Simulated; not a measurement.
# CH3I on InP (111)

Aim: for InP, adsorb CH3I from several starts and take the binding apart.

The COD entry's cell or inner coordinates are ideal or old and differ from later refinements, so a difference from it is no clean test against experiment.

Method: DFT PBE+D3(BJ), scalar-relativistic, plane waves, PAW.

2 further runs of the same task are left out: 2 set aside as unsound or not needed.

## Step 1: The starting structure

Symmetry: P3m1, No. 156, trigonal system. Conventional cell: a = 4.167 Å, b = 4.167 Å, c = 20.253 Å, α = 90.00°, β = 90.00°, γ = 120.00°. P (site symmetry 3m) has 3 In at 2.55 Å in its first shell of neighbours. In (site symmetry 3m) is surrounded by 4 P at 2.55 to 2.81 Å. Around P (site symmetry 3m) lie 4 In at 2.46 to 2.81 Å. In (site symmetry 3m) has 3 P at 2.46 Å in its first shell of neighbours.

As a file:

```cif
data_structure
_symmetry_space_group_name_H-M 'P 1'
_symmetry_Int_Tables_number 1
_cell_length_a 8.3348
_cell_length_b 8.3348
_cell_length_c 20.2533
_cell_angle_alpha 90.000
_cell_angle_beta 90.000
_cell_angle_gamma 120.000
_cell_volume 1218.48
loop_
_atom_site_label
_atom_site_type_symbol
_atom_site_fract_x
_atom_site_fract_y
_atom_site_fract_z
_atom_site_occupancy
P1 P 0.50000 0.00000 0.39500 1
P2 P 0.50000 0.50000 0.39500 1
P3 P 0.00000 0.00000 0.39500 1
P4 P 0.00000 0.50000 0.39500 1
In1 In 0.16667 0.83333 0.43700 1
In2 In 0.16667 0.33333 0.43700 1
In3 In 0.66667 0.83333 0.43700 1
In4 In 0.66667 0.33333 0.43700 1
P5 P 0.66667 0.83333 0.57570 1
P6 P 0.66667 0.33333 0.57570 1
P7 P 0.16667 0.83333 0.57570 1
P8 P 0.16667 0.33333 0.57570 1
In5 In 0.33333 0.66667 0.60213 1
In6 In 0.33333 0.16667 0.60213 1
In7 In 0.83333 0.66667 0.60213 1
In8 In 0.83333 0.16667 0.60213 1
```

Miller indices refer to the conventional cell of the relaxed bulk, F-43m (No. 216): a = 5.894 Å, b = 5.894 Å, c = 5.894 Å, α = 90.00°, β = 90.00°, γ = 90.00°.

It is a (111) slab, 4.3 Å thick as cut, with 16 Å of vacuum, in a 2×2 surface cell; its outer planes are In (top) and P (bottom). An earlier relaxation, lower half held, gave -50828.5060 eV, work function 2.98 eV (top face), 5.73 eV (bottom face), dipole along +c 0.914 e·Å per cell.

## Step 2: CH3I, inverted, over a top (In) site

Input file input.yaml:

```yaml
crystal:
  lattice:
    - [8.3347933232, 0.0, 0.0]
    - [-4.1673966616, 7.2181427532, 0.0]
    - [0.0, 0.0, 24.755131407]
  atoms:
    - { symbol: P, position: [0.5, 0.0, 0.3231653215] }
    - { symbol: P, position: [0.5, 0.5, 0.3231653215] }
    - { symbol: P, position: [0.0, 0.0, 0.3231653215] }
    - { symbol: P, position: [0.0, 0.5, 0.3231653215] }
    - { symbol: In, position: [0.1666666667, 0.8333333333, 0.3575285518] }
    - { symbol: In, position: [0.1666666667, 0.3333333333, 0.3575285518] }
    - { symbol: In, position: [0.6666666667, 0.8333333333, 0.3575285518] }
    - { symbol: In, position: [0.6666666667, 0.3333333333, 0.3575285518] }
    - { symbol: P, position: [0.6666666667, 0.8333333333, 0.4710064452] }
    - { symbol: P, position: [0.6666666667, 0.3333333333, 0.4710064452] }
    - { symbol: P, position: [0.1666666667, 0.8333333333, 0.4710064452] }
    - { symbol: P, position: [0.1666666667, 0.3333333333, 0.4710064452] }
    - { symbol: In, position: [0.3333333333, 0.6666666667, 0.4926342114] }
    - { symbol: In, position: [0.3333333333, 0.1666666667, 0.4926342114] }
    - { symbol: In, position: [0.8333333333, 0.6666666667, 0.4926342114] }
    - { symbol: In, position: [0.8333333333, 0.1666666667, 0.4926342114] }
    - { symbol: C, position: [0.4691216465, 0.6907582952, 0.618256651] }
    - { symbol: I, position: [0.4691216465, 0.6907582952, 0.7043802092] }
    - { symbol: H, position: [0.5808315136, 0.8265544347, 0.603318334] }
    - { symbol: H, position: [0.4932117973, 0.579053218, 0.603318334] }
    - { symbol: H, position: [0.3333333333, 0.6666666667, 0.603318334] }
    - { symbol: C, position: [0.7765533338, 1.253730271, 0.618256651] }
    - { symbol: I, position: [0.7765533338, 1.253730271, 0.7043802092] }
    - { symbol: H, position: [0.6326996213, 1.1969526482, 0.603318334] }
    - { symbol: H, position: [0.863624366, 1.3975819288, 0.603318334] }
    - { symbol: H, position: [0.8333333333, 1.1666666667, 0.603318334] }
basis:
  ecutwfc: 420
kpoints:
  mp_grid: { grid: [2, 2, 1] }
hamiltonian:
  xc: pbe
  dispersion: d3bj
scf:
  occupations: { method: gaussian, width: 0.05 }
output:
  forces: true
  eigenvalues: true
  write_density: true
  write_potential: true
  elf: true
  volumetric_format: npy
relax:
  adjacent_minimum: "off"
  f_tol: 0.04
  max_steps: 100
  constraints: [{ sites: [0, 1, 2, 3, 4, 5, 6, 7] }]
efield:
  axis: 3
  dipole_correction: true
  ramp_width: 0.04
```

On the command line:

```console
> dft run input.yaml --threads 4 --pin off --max-ram 10240MiB --backend cpu --events-out ev --progress --plain --runs-dir out
```

Log:

```text
Warning: RAYON_NUM_THREADS=4 ignored (pool sized by the plan → 4); use --threads N
Engine: dft, x86_64-unknown-linux-gnu
Pseudopotentials: kind: paw
Pseudopotential: P, paw, valence charge 5, recommended cutoff 420 eV (normal), P.paw
Pseudopotential: In, paw, valence charge 13, recommended cutoff 420 eV (normal), In.paw
Pseudopotential: C, paw, valence charge 4, recommended cutoff 420 eV (normal), C.paw
Pseudopotential: I, paw, valence charge 17, recommended cutoff 420 eV (normal), I.paw
Pseudopotential: H, paw, valence charge 1, recommended cutoff 420 eV (normal), H.paw
Functional definition: PBE
  parameter kappa = 0.804
  parameter beta = 0.06672455060314922
  exchange = pbe_x(kappa = kappa, mu = beta*pi^2/3)
  correlation = pbe_c(beta = beta)
Crystal: 26 atoms, lattice volume = 1489.311 Å³
Basis set: ecut = 420 eV, 28991 PW (Γ), exchange–correlation on 120×120×360 points (8 copies of the dense FFT grid, shifted against one another)
Bands: 122, of which v1, the nominal top of the filled ones, is band 96 counted from 1 (95 counted from 0)
Symmetry: 1 space group operations
Space group: P1 (ITA 1), of the structure as read, at distance tolerance 1.1e-4 Å
k-points: 4
Non-local potential: P, projectors of the file, l = 0: 2, l = 1: 2, l = 2: 2
Non-local potential: In, projectors of the file, l = 0: 2, l = 1: 2, l = 2: 2, l = 3: 2
Non-local potential: C, projectors of the file, l = 0: 2, l = 1: 2, l = 2: 1
Non-local potential: I, projectors of the file, l = 0: 2, l = 1: 2, l = 2: 2, l = 3: 2
Non-local potential: H, projectors of the file, l = 0: 2, l = 1: 1
PAW form: soft (Blöchl's): semilocal exchange-correlation on the pseudo side does not see the compensation charge
PAW one-centre angular grid: P, 110 points (default); XC on 64 Gauss nodes
PAW one-centre angular grid: In, 590 points (default); XC on 64 Gauss nodes
PAW one-centre angular grid: C, 110 points (default); XC on 64 Gauss nodes
PAW one-centre angular grid: I, 590 points (default); XC on 64 Gauss nodes
PAW one-centre angular grid: H, 110 points (default); XC on 64 Gauss nodes
Initial density: superposition of atomic densities (neutral atoms: chi_scale 0, normalization atom), corrected by the library's trained network
Initial wavefunctions: pseudopotential atomic-orbital guess
Functional: x = pbe(κ = 0.804, μ = 0.2195149727645171), c = pbe(β = 0.06672455060314922)
SCF iter   1: F=—  HF=-66452.821763 eV  |F-HF|=—  |Δ(HF+E_count)|=         —  Δρ=2.65e-3  dr2=2.00e0  ethr=1.77e-3  p=0.328 e·Å  D=3.99e-2 V/Å  ΔV_dip=-0.99 eV  dr2_dipole=6.77e-1  V_vac-E_F(+/−)=4.56/5.55 eV  ⟨swp⟩=8.2  Hψ=2359  notcnv=0  defer=39
efield: sawtooth ramp at fractional position 0.9938 (placed from the atoms, in the widest stretch of the axis that holds none; the zero of the levels goes with the place), width 0.0400; the density the first Hamiltonian is built on has a dipole p = 0.328 e·Å; the dipole correction subtracts the counter field D = 3.99e-2 V/Å, which shifts the + side's vacuum level by -0.99 eV against the − side's; the planar-averaged density in the ramp window peaks in size at 3.8e-5 e/Å³
preconditioner: auto → LDOS  [insulator: Δε(μ)=0.183 eV  Ē_g=12.762 eV  σ=0.050 eV  W_gap=0.99  n_scr=188 (ndim 8)  ℏωp=12.6 eV  f_vac=0.568  D(μ)=0.55/eV (n_scr^D=2)  ε∞_Penn≈2.0  β→1.0]
SCF iter   2: F=—  HF=-66455.495158 eV  |F-HF|=—  |Δ(HF+E_count)|=    2.67e0  Δρ=1.78e-2  dr2=9.12e1  ethr=1.04e-3  p=1.275 e·Å  D=1.55e-1 V/Å  ΔV_dip=-3.83 eV  dr2_dipole=3.77e1  V_vac-E_F(+/−)=2.67/6.50 eV  ⟨swp⟩=4.0  Hψ=956  notcnv=0  defer=70  recentre
SCF iter   3: F=—  HF=-66452.751360 eV  |F-HF|=—  |Δ(HF+E_count)|=    2.74e0  Δρ=1.78e-3  dr2=9.86e-1  ethr=1.04e-3  p=0.378 e·Å  D=4.60e-2 V/Å  ΔV_dip=-1.14 eV  dr2_dipole=3.66e-1  V_vac-E_F(+/−)=4.47/5.60 eV  ⟨swp⟩=3.0  Hψ=949  notcnv=0  defer=49
[... 36 lines left out ...]
--- Per-component energies (eV) ---
  E_band       = -2653.337565
  E_kinetic    = 3127.811595
  E_local      = -106742.990945  (includes V_loc(G=0)·N_el)
  E_nonlocal   = 3091.413858
  E_hartree    = 51447.917666
  E_xc         = -2609.152218
  E_vxc        = -1710.418724  (∫ρ·V_xc dr)
  E_paw        = -47627.538403  (= ΣΔE_a)
  E_vpaw       = -3336.030612  (= ΣTr[D̂ρ^β])
  E_aug_tail   = -0.007957  (compensation charges beyond the density's cutoff)
  E_efield     = 0.037407  (sawtooth field / dipole correction)
  E_vefield    = 21.064680  (∫n·V_field dr)
  E_ewald      = 32863.279637
  E_disp       = -4.324302  (pairwise vdW)
  E_smearing   = -0.026918  (= −TS)
  E_closure    = -0.000000  (closes the sum)
  Σ components = -66453.580581   (vs F -66453.580581, Δ=0.00e0)
--- Forces (eV/Å), atoms counted from 1 ---
  atom   1  P      0.06703383     0.04122393    -0.00052707
  atom   2  P      0.03777835     0.03572231    -0.00110481
  atom   3  P     -0.06699645    -0.05189721    -0.01338422
  atom   4  P      0.00588327    -0.00788554     0.17223343
  atom   5  In    -0.00168226     0.13764745    -0.09469938
  atom   6  In     0.12520793    -0.07567525    -0.06563224
  atom   7  In    -0.01976992    -0.01768497    -0.02650905
  atom   8  In    -0.14433456    -0.07373691     0.03047368
  atom   9  P      0.00394880    -0.00154026     0.00547597
  atom  10  P      0.00177326     0.00394519    -0.00604187
  atom  11  P      0.00080747     0.00627535     0.01182090
  atom  12  P      0.00148250    -0.00207282     0.00334711
  atom  13  In    -0.00060701     0.00210252     0.01042107
  atom  14  In     0.00283021     0.00230837    -0.00750470
  atom  15  In     0.00020103    -0.00497498    -0.00402207
  atom  16  In     0.00325539     0.00323333     0.00116156
  atom  17  C     -0.02316601    -0.02082783     0.00689873
  atom  18  I     -0.01895830    -0.01097180    -0.00894776
  atom  19  H      0.01575569     0.00588224     0.02793351
  atom  20  H     -0.00533001     0.03056267    -0.00768630
  atom  21  H      0.00655843    -0.00996382    -0.02012979
  atom  22  C     -0.00190609    -0.00574984     0.00989869
  atom  23  I      0.01210314     0.00917512    -0.01719828
  atom  24  H      0.00322881    -0.00282674    -0.00889332
  atom  25  H      0.00208496    -0.00224897     0.00639153
  atom  26  H     -0.00709482     0.01003842    -0.00381683
  max |Σ_I F_I| component: 8.76e-5 eV/Å
--- Band table (eV) ---
[... 4 lines left out ...]
--- Relaxed structure (62 steps of the walk, 61 accepted, 0 SCFs on fresh bases) ---
  F+E_penalty+E_count = -66453.58058067 eV   max|allowed force component| = 3.056e-2 eV/Å
  atoms:
    - { symbol: P, position: [0.5, 0.0, 0.3231653215] }
    - { symbol: P, position: [0.5, 0.5, 0.3231653215] }
    - { symbol: P, position: [0.0, 0.0, 0.3231653215] }
    - { symbol: P, position: [0.0, 0.5, 0.3231653215] }
    - { symbol: In, position: [0.1666666667, 0.8333333333, 0.3575285518] }
    - { symbol: In, position: [0.1666666667, 0.3333333333, 0.3575285518] }
    - { symbol: In, position: [0.6666666667000001, 0.8333333333, 0.3575285518] }
    - { symbol: In, position: [0.6666666667, 0.3333333333, 0.3575285518] }
    - { symbol: P, position: [0.6576804064445474, 0.8286794851049892, 0.46850529045204337] }
    - { symbol: P, position: [0.6535092674532625, 0.3305225112746049, 0.4695295745900511] }
    - { symbol: P, position: [0.18204581019411475, 0.8556695658913351, 0.46490486966614764] }
    - { symbol: P, position: [0.1762695451812275, 0.3174949584022836, 0.46563588955034163] }
    - { symbol: In, position: [0.3133763776932511, 0.6528520806794368, 0.4873924357793721] }
    - { symbol: In, position: [0.33561647524854343, 0.1651916095014695, 0.5212945466889892] }
    - { symbol: In, position: [0.8449168064174446, 0.6733389447685798, 0.4848452198244071] }
    - { symbol: In, position: [0.8379189830398567, 0.17236312621854827, 0.48275926800162433] }
    - { symbol: C, position: [0.7048744185553153, 0.8050025877268495, 0.6342595115930052] }
    - { symbol: I, position: [1.0000680643487723, 0.9667463143678569, 0.6084561914442239] }
    - { symbol: H, position: [0.6294445411657847, 0.7992374117154701, 0.5974089398786241] }
    - { symbol: H, position: [0.6768991250017221, 0.6676833351125696, 0.6468593063137139] }
    - { symbol: H, position: [0.6836513301046169, 0.8803929403316955, 0.6669944044167941] }
    - { symbol: C, position: [0.9409485734203002, 1.4374220761736076, 0.6176435864982376] }
    - { symbol: I, position: [1.2387413246241303, 1.5985892415630782, 0.6204389808822954] }
    - { symbol: H, position: [0.8890697782512089, 1.4845820885218088, 0.6509815094607404] }
    - { symbol: H, position: [0.8969401829555232, 1.463296285537019, 0.5785515622378165] }
    - { symbol: H, position: [0.9044044496592973, 1.2925028294334733, 0.6219714032704781] }
```

It took 7.1 min on 4 threads of AMD EPYC 9R45 (Zen 5), shared host; peak memory 4 GiB.

Relaxation path:

| step | energy from step 1 (eV/cell) | largest force component (eV/Å) |
| --- | --- | --- |
| 1 | 0.0000 | 0.7982 |
| 2 | -0.0810 | 0.3211 |
| 3 | -0.0999 | 0.1314 |
| 4 | -0.1151 | 0.0503 |
| 5 | -0.1181 | 0.1318 |
| 6 | -0.1251 | 0.0734 |
| 7 | -0.1435 | 0.3177 |
| 8 | -0.1986 | 0.4619 |
| 9 | -0.2457 | 0.5858 |
| 10 | -0.2538 | 0.2684 |
| 11 | -0.2890 | 0.2213 |
| 12 | -0.3141 | 0.2405 |
| 13 | -0.3419 | 0.3262 |
| 14 | -0.3750 | 0.2857 |
| 15 | -0.4106 | 0.2212 |
| 16 | -0.4433 | 0.1714 |
| 17 | -0.4793 | 0.2008 |
| 18 | -0.5103 | 0.1553 |
| 19 | -0.5335 | 0.0973 |
| 20 | -0.5574 | 0.1025 |
| 21 | -0.5762 | 0.1137 |
| 22 | -0.5934 | 0.0771 |
| 23 | -0.6125 | 0.1227 |
| 24 | -0.6330 | 0.1501 |
| 25 | -0.6528 | 0.1971 |
| 26 | -0.6682 | 0.2226 |
| 27 | -0.6818 | 0.1532 |
| 28 | -0.6982 | 0.1694 |
| 29 | -0.7103 | 0.1546 |
| 30 | -0.7196 | 0.1780 |
| 31 | -0.7265 | 0.2499 |
| 32 | -0.7319 | 0.3057 |
| 33 | -0.7380 | 0.2845 |
| 34 | -0.7354 | 0.2216 |
| 35 | -0.7459 | 0.0458 |
| 36 | -0.7495 | 0.0344 |
| 37 | -0.7532 | 0.0736 |
| 38 | -0.7547 | 0.1730 |
| 39 | -0.7579 | 0.0938 |
| 40 | -0.7614 | 0.0453 |
| 41 | -0.7628 | 0.2221 |
| 42 | -0.7673 | 0.1745 |
| 43 | -0.7710 | 0.1148 |
| 44 | -0.7776 | 0.1564 |
| 45 | -0.7802 | 0.2879 |
| 46 | -0.7923 | 0.2622 |
| 47 | -0.8080 | 0.0688 |
| 48 | -0.8181 | 0.1150 |
| 49 | -0.8230 | 0.1575 |
| 50 | -0.8321 | 0.1025 |
| 51 | -0.8413 | 0.1473 |
| 52 | -0.8533 | 0.1279 |
| 53 | -0.8627 | 0.1232 |
| 54 | -0.8722 | 0.1691 |
| 55 | -0.8789 | 0.1642 |
| 56 | -0.8841 | 0.1552 |
| 57 | -0.8872 | 0.1486 |
| 58 | -0.8891 | 0.1347 |
| 59 | -0.8902 | 0.1257 |
| 60 | -0.8910 | 0.1124 |
| 61 | -0.8918 | 0.0308 |
| 62 | -0.8918 | 0.0306 |

Step 1 is the start. Step 34 was tried and not accepted.

The cell repeats along c, and a dipole correction in the vacuum removes the field between the copies.

Atoms 1, 2, 3, 4, 5, 6, 7, 8 (counted from 1; the input counts from 0) are held at their places.

From the log: work function 3.54 eV (top face), 5.90 eV (bottom face); dipole along +c 0.785 e·Å per cell.

Density in a lattice plane of the grid's cell (edges 8.33 and 24.76 Å, at 0.667 of the third edge), which holds In and P and H.

Values in e/Å³, 12 rows by 6 columns:
```
0.00 0.00 0.00 0.00 0.00 0.00
0.00 0.00 0.00 0.00 0.00 0.00
0.00 0.00 0.00 0.00 0.00 0.00
0.02 0.00 0.00 0.00 0.45 1.24
0.01 0.00 0.01 0.00 0.03 0.46
0.17 0.18 0.59 0.18 0.17 0.59
0.06 0.05 0.31 0.06 0.06 0.34
0.22 0.22 3.49 0.22 0.22 3.49
0.01 0.01 0.00 0.01 0.01 0.00
0.00 0.00 0.00 0.00 0.00 0.00
0.00 0.00 0.00 0.00 0.00 0.00
0.00 0.00 0.00 0.00 0.00 0.00
```
Columns run along the first of these edges and rows up along the second, over one cell in 6 and 12 even steps from the bottom left corner. Atoms in the plane (fractional): In at (0.83, 0.36), In at (0.33, 0.36), P at (0.83, 0.47), P at (0.33, 0.47), H at (0.67, 0.65), H at (0.88, 0.67).

ELF in the same plane.

Ten even steps from '0' (0.00) to '9' (1.00):
```
00000000
00000000
00000000
00000000
00000000
50000219
30000979
00000189
00110000
42774287
42864285
10221022
45204520
46114611
12001200
00000000
00000000
00000000
00000000
00000000
```
Columns run along the first of these edges and rows up along the second, over one cell in 8 and 20 even steps from the bottom left corner. Atoms in the plane (fractional): In at (0.83, 0.36), In at (0.33, 0.36), P at (0.83, 0.47), P at (0.33, 0.47), H at (0.67, 0.65), H at (0.88, 0.67).

Both are smooth fields of the valence electrons: close to the nuclei they are not physical.

Maxima of ELF outside the ion cores: 1.00 at H; 0.95 beside P, off the lines to its neighbours, 1.0 Å from P; 0.91 on the P–In line, 0.8 Å from P.

(Continued in part 2 of 4.)
